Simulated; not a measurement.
# TiAl3: a closer look at a trial structure, part 3 of 4

The task, for TiAl3: compute bands, density of states and charges, tighten the relaxation, test it by its phonons and repeat the electronic structure at other levels of theory.

DFT PBE, scalar-relativistic, plane waves, PAW.

## (5) Phonon dispersion

input.yaml

```yaml
crystal:
  lattice:
    - [3.9823729231, 0.0, 0.0]
    - [0.0, 3.9823729231, 0.0]
    - [0.0, 0.0, 3.9823729231]
  atoms:
    - { symbol: Ti, position: [0.0, 0.0, 0.0] }
    - { symbol: Al, position: [0.5, 0.5, 0.0] }
    - { symbol: Al, position: [0.5, 0.0, 0.5] }
    - { symbol: Al, position: [0.0, 0.5, 0.5] }
basis:
  ecutwfc: 420
kpoints:
  mp_grid: { grid: [12, 12, 12] }
hamiltonian:
  xc: pbe
scf:
  occupations: { method: fermi_dirac, width: 0.15 }
output:
  eigenvalues: true
phonons:
  method: dfpt
  eigenvectors: true
  qmesh: [2, 2, 2]
  temperatures: { t_max: 1000, t_step: 100 }
  qpath:
    path:
      - [[0.0, 0.0, 0.0], [0.0, 0.5, 0.0], [0.5, 0.5, 0.0], [0.0, 0.0, 0.0], [0.5, 0.5, 0.5], [0.0, 0.5, 0.0]]
      - [[0.5, 0.5, 0.5], [0.5, 0.5, 0.0]]
    npoints: 8
```

Run with:

```bash
> dft run input.yaml --threads 1 --pin off --max-ram 2560MiB --backend cpu --events-out ev --progress --plain --runs-dir out
```

Log:

```text
Warning: RAYON_NUM_THREADS=1 ignored (pool sized by the plan → 1); use --threads N
band count auto-derived: 16 (N_el = 21.0; filled up to band 11; 15 by the electrons, moments and atoms)
Engine: dft, x86_64-unknown-linux-gnu
Pseudopotentials: kind: paw
Pseudopotential: Ti, paw, valence charge 12, recommended cutoff 420 eV (normal), Ti.paw
Pseudopotential: Al, paw, valence charge 3, recommended cutoff 420 eV (normal), Al.paw
Functional definition: PBE
  parameter kappa = 0.804
  parameter beta = 0.06672455060314922
  exchange = pbe_x(kappa = kappa, mu = beta*pi^2/3)
  correlation = pbe_c(beta = beta)
Crystal: 4 atoms, lattice volume = 63.158 Å³
Basis set: ecut = 420 eV, 1237 PW (Γ), exchange–correlation on 54×54×54 points (8 copies of the dense FFT grid, shifted against one another)
Bands: 16, of which v1, the nominal top of the filled ones, is band 11 counted from 1 (10 counted from 0)
Symmetry: 48 space group operations
k-points: 84 of 1728
Non-local potential: Ti, projectors of the file, l = 0: 3, l = 1: 2, l = 2: 3, l = 3: 1
Non-local potential: Al, projectors of the file, l = 0: 2, l = 1: 2, l = 2: 1
PAW form: soft (Blöchl's): semilocal exchange-correlation on the pseudo side does not see the compensation charge
PAW one-centre angular grid: Ti, 590 points (default); XC on 64 Gauss nodes
PAW one-centre angular grid: Al, 110 points (default); XC on 64 Gauss nodes
Initial density: superposition of atomic densities (neutral atoms: chi_scale 0, normalization atom), corrected by the library's trained network
Initial wavefunctions: pseudopotential atomic-orbital guess
Functional: x = pbe(κ = 0.804, μ = 0.2195149727645171), c = pbe(β = 0.06672455060314922)
SCF iter   1: F=—  HF=-4113.733653 eV  |F-HF|=—  |Δ(HF+E_count)|=         —  Δρ=2.56e-3  dr2=8.95e-3  ethr=1.77e-3  ⟨swp⟩=5.5  Hψ=7616  notcnv=0
preconditioner: auto → Kerker (q_TF=auto, 2.271 Å⁻¹)  [metal: Δε(μ)=0.006 eV  Ē_g=5.809 eV  σ=0.150 eV  W_gap=0.01  n_scr=18 (ndim 8)  ℏωp=16.8 eV  f_vac=0.000  D(μ)=2.22/eV (n_scr^D=18)]
SCF iter   2: F=—  HF=-4113.732777 eV  |F-HF|=—  |Δ(HF+E_count)|=   8.76e-4  Δρ=1.31e-3  dr2=2.21e-3  ethr=4.26e-5  ⟨swp⟩=1.0  Hψ=2016  notcnv=0
SCF iter   3: F=—  HF=-4113.732540 eV  |F-HF|=—  |Δ(HF+E_count)|=   2.37e-4  Δρ=2.32e-4  dr2=6.06e-5  ethr=1.05e-5  ⟨swp⟩=1.6  Hψ=1490  notcnv=0
SCF iter   4: F=—  HF=-4113.732530 eV  |F-HF|=—  |Δ(HF+E_count)|=   9.94e-6  Δρ=4.59e-5  dr2=1.48e-6  ethr=2.88e-7  ⟨swp⟩=2.2  Hψ=1727  notcnv=0
SCF iter   5: F=—  HF=-4113.732529 eV  |F-HF|=—  |Δ(HF+E_count)|=   8.57e-7  Δρ=1.06e-5  dr2=9.04e-8  ethr=7.06e-9  ⟨swp⟩=2.4  Hψ=1881  notcnv=0
SCF iter   6: F=—  HF=-4113.732529 eV  |F-HF|=—  |Δ(HF+E_count)|=   1.33e-8  Δρ=1.10e-6  dr2=7.56e-10  ethr=4.31e-10  ⟨swp⟩=1.9  Hψ=1565  notcnv=0
SCF iter   7: F=—  HF=-4113.732529 eV  |F-HF|=—  |Δ(HF+E_count)|=  4.46e-11  Δρ=1.49e-7  dr2=1.61e-11  ethr=3.60e-12  ⟨swp⟩=2.3  Hψ=1943  notcnv=0
SCF iter   8: F=-4113.732529 eV  HF=-4113.732529 eV  |F-HF|=1.82e-12  |Δ(HF+E_count)|=  4.55e-12  Δρ=2.64e-8  dr2=4.17e-13  ethr=1.00e-12  ⟨swp⟩=4.2  Hψ=4635  notcnv=0
SCF 1 converged in 8 iterations: F = -4113.732529 eV  dr2 = 4.17e-13
phonons: the bands overlap, so this run is a metal and interpolates without the dipole-dipole term. If the crystal is really an insulator or semiconductor, its LO-TO splitting is missing
NSCF: frozen V_eff on 84 k-points
NSCF: frozen V_eff on 343 k-points
DFPT response loops at q = (0, 0, 0) (fractional): preconditioner auto → Kerker (q_TF=auto, 2.271 Å⁻¹) (partly filled bands, converged f_vac=0.000); β = 1.00, the filter's whole step (`scf.mixing.beta` (0.50) is not read by the response loops under this deck's `scf.mixing.preconditioner`; to damp them name `kerker` or `kerker_dos`, under which they read `scf.mixing.beta`, and type it under 1.00, their step now; both keys bind the ground state too); Broyden in place of MSR1
NSCF: frozen V_eff on 686 k-points
DFPT response loops at q = (0, 0, -0.5) (fractional): mixed as the last ones told, above
NSCF: frozen V_eff on 686 k-points
DFPT response loops at q = (0, -0.5, -0.5) (fractional): mixed as the last ones told, above
NSCF: frozen V_eff on 686 k-points
DFPT response loops at q = (-0.5, -0.5, -0.5) (fractional): mixed as the last ones told, above
SCF converged after 8 iterations
Free energy (F): -4113.732529 eV
Harris-Foulkes:  -4113.732529 eV  (|F-HF|=1.82e-12)
Internal energy: -4113.569231 eV  (E = F + TS)
E sigma→0 (E₀):  -4113.650880 eV
Entropy (-TS):   -0.163298 eV (-40.825 meV/atom)
Fermi energy:    10.212756 eV
--- Per-component energies (eV) ---
  E_band       = -150.933268
  E_kinetic    = 344.447828
  E_local      = -1194.229704  (includes V_loc(G=0)·N_el)
  E_nonlocal   = 40.442362
  E_hartree    = 526.319743
  E_xc         = -218.072551
  E_vxc        = -210.698849  (∫ρ·V_xc dr)
  E_paw        = -2450.961337  (= ΣΔE_a)
  E_vpaw       = -183.534523  (= ΣTr[D̂ρ^β])
  E_aug_tail   = 0.000118  (compensation charges beyond the density's cutoff)
  E_ewald      = -1161.515689
  E_smearing   = -0.163298  (= −TS)
  E_closure    = 0.000000  (closes the sum)
  Σ components = -4113.732529   (vs F -4113.732529, Δ=0.00e0)
--- Band table (eV; the first three rows and the last of 84) ---
  k-point 0: bands = ["-46.7343", "-23.0388", "-23.0388", "-23.0388", "-0.4766", "7.1781", "7.1781", "8.0772", "8.0772", "8.0772", "10.3919", "10.3919", "10.3919", "10.9645", "14.1863", "14.1863"]
  k-point 1: bands = ["-46.7343", "-23.0400", "-23.0387", "-23.0387", "-0.4100", "6.6111", "7.2238", "8.0750", "8.0750", "8.4088", "10.4063", "10.4063", "10.4069", "11.2630", "13.9573", "14.2844"]
  k-point 2: bands = ["-46.7341", "-23.0434", "-23.0385", "-23.0385", "-0.2114", "5.6446", "7.3566", "8.0669", "8.0669", "8.8548", "10.4486", "10.4574", "10.4574", "11.8743", "13.4013", "14.6546"]
  k-point 83: bands = ["-46.7323", "-23.0526", "-23.0526", "-23.0526", "5.1114", "5.1114", "5.1114", "5.3253", "6.7552", "6.7552", "6.7552", "10.4087", "11.4347", "11.4347", "12.9372", "12.9372"]
--- Phonons (Γ-DFPT): 3 representative perturbations + reference (Σ response iterations 9) ---
  ASR residual: 1.203e-3 → 0.000e0 eV/Å²; symmetrization residual: 2.776e-6 eV/Å²
  ASR residual per site (eV/Å²): 1.20e-3 7.42e-5 7.42e-5 7.42e-5
  Γ frequencies (cm⁻¹): 0.00 0.00 0.00 252.05 252.05 252.05 270.75 270.75 270.75 340.65 340.65 340.65
--- Phonons (arbitrary-q DFPT): 4 irreducible q on the 2×2×2 mesh ---
  q = [0.0000, 0.0000, 0.0000] (star 1, of the zone-centre solve; hermiticity 6.44e-7, symmetrization 1.75e-12): -0.00 -0.00 0.00 252.05 252.05 252.05 270.75 270.75 270.75 340.65 340.65 340.65
  q = [0.0000, 0.0000, -0.5000] (star 3, 7 solved perturbations in 2107 linear systems a pass and spin channel, the states on 343 of 1728 k-point pairs; hermiticity 1.08e-6, symmetrization 8.81e-13): 173.74 173.74 182.48 192.47 192.47 256.77 279.52 287.87 293.50 293.50 306.45 306.45
  q = [0.0000, -0.5000, -0.5000] (star 3, 7 solved perturbations in 2107 linear systems a pass and spin channel, the states on 343 of 1728 k-point pairs; hermiticity 6.42e-8, symmetrization 4.62e-13): 162.70 162.70 188.49 208.83 214.76 256.14 260.55 260.55 286.60 308.19 308.19 339.32
  q = [-0.5000, -0.5000, -0.5000] (star 1, 3 solved perturbations in 735 linear systems a pass and spin channel, the states on 343 of 1728 k-point pairs; hermiticity 3.33e-8, symmetrization 1.01e-12): 177.80 177.80 190.64 190.64 190.64 224.59 224.59 224.59 330.12 347.75 347.75 347.75
  sum rule: each row above includes the acoustic sum rule's correction from the zone centre's row sums; it moved no ω² by more than (2.61 cm⁻¹)²
  mesh force constants: q→R imaginary residual 1.44e-17; ASR residual 1.203e-3 → 0.000e0 eV/Å²; symmetrization residual 1.155e-14 eV/Å²
  interpolated dispersion: 50 rows × 12 modes
  density of states and harmonic sums: on the 16×16×16 q-mesh, interpolated from the force constants of a 2×2×2 supercell (no non-analytic term)
  largest difference from the sums on the solved wave vectors: F 7.26e-2 eV, S 1.05e-4 and C_V 3.23e-5 eV/K
  zero-point energy: 0.181663 eV/cell   skipped modes (ω ≤ 0): 3   left out of the sums: 6.10e-5 of the cell's modes: C_V's classical limit lies that fraction below 3 k_B per atom; for a crystal, a wire or a layer, F and S can be off by more, and a phonons.interpolated_qmesh denser along its periods is the remedy for the sampling
```

It took 8.3 min on 1 thread of Intel Xeon at 2.70GHz, shared host; peak memory 1.1 GiB.

Frequencies at the path's corners, from the force constants of the 2×2×2 mesh (cm⁻¹):

```
point                                      frequencies
    X  174 174 182 192 192 257 280 288 294 294 306 306
    M  163 163 188 209 215 256 260 260 287 308 308 339
    R  178 178 191 191 191 225 225 225 330 348 348 348
```

Phonon density of states in bins of 10 cm⁻¹:

(bin centre (cm⁻¹), share of modes (%)): (5, 0.0), (15, 0.0), (25, 0.0), (35, 0.0), (45, 0.1), (55, 0.1), (65, 0.2), (75, 0.3), (85, 0.4), (95, 0.5), (105, 0.6), (115, 0.8), (125, 1.0), (135, 1.3), (145, 1.7), (155, 2.4), (165, 4.0), (175, 3.9), (185, 4.6), (195, 6.0), (205, 4.2), (215, 3.5), (225, 4.9), (235, 5.7), (245, 5.5), (255, 4.7), (265, 5.2), (275, 5.1), (285, 4.0), (295, 3.3), (305, 3.5), (315, 6.9), (325, 9.1), (335, 5.2), (345, 1.3)

Harmonic thermodynamics from phthermo.tsv, per atom:

```csv
T (K),F_vib (meV),S (k_B),C_V (k_B)
0,45.4,0.00,0.00
100,44.1,0.55,1.23
200,33.9,1.81,2.32
300,13.7,2.83,2.66
400,-14.2,3.61,2.80
500,-48.1,4.25,2.87
600,-87.1,4.77,2.91
700,-130.2,5.23,2.93
800,-177.0,5.62,2.95
900,-226.9,5.97,2.96
1000,-279.7,6.28,2.97
```

(Continued in part 4 of 4.)
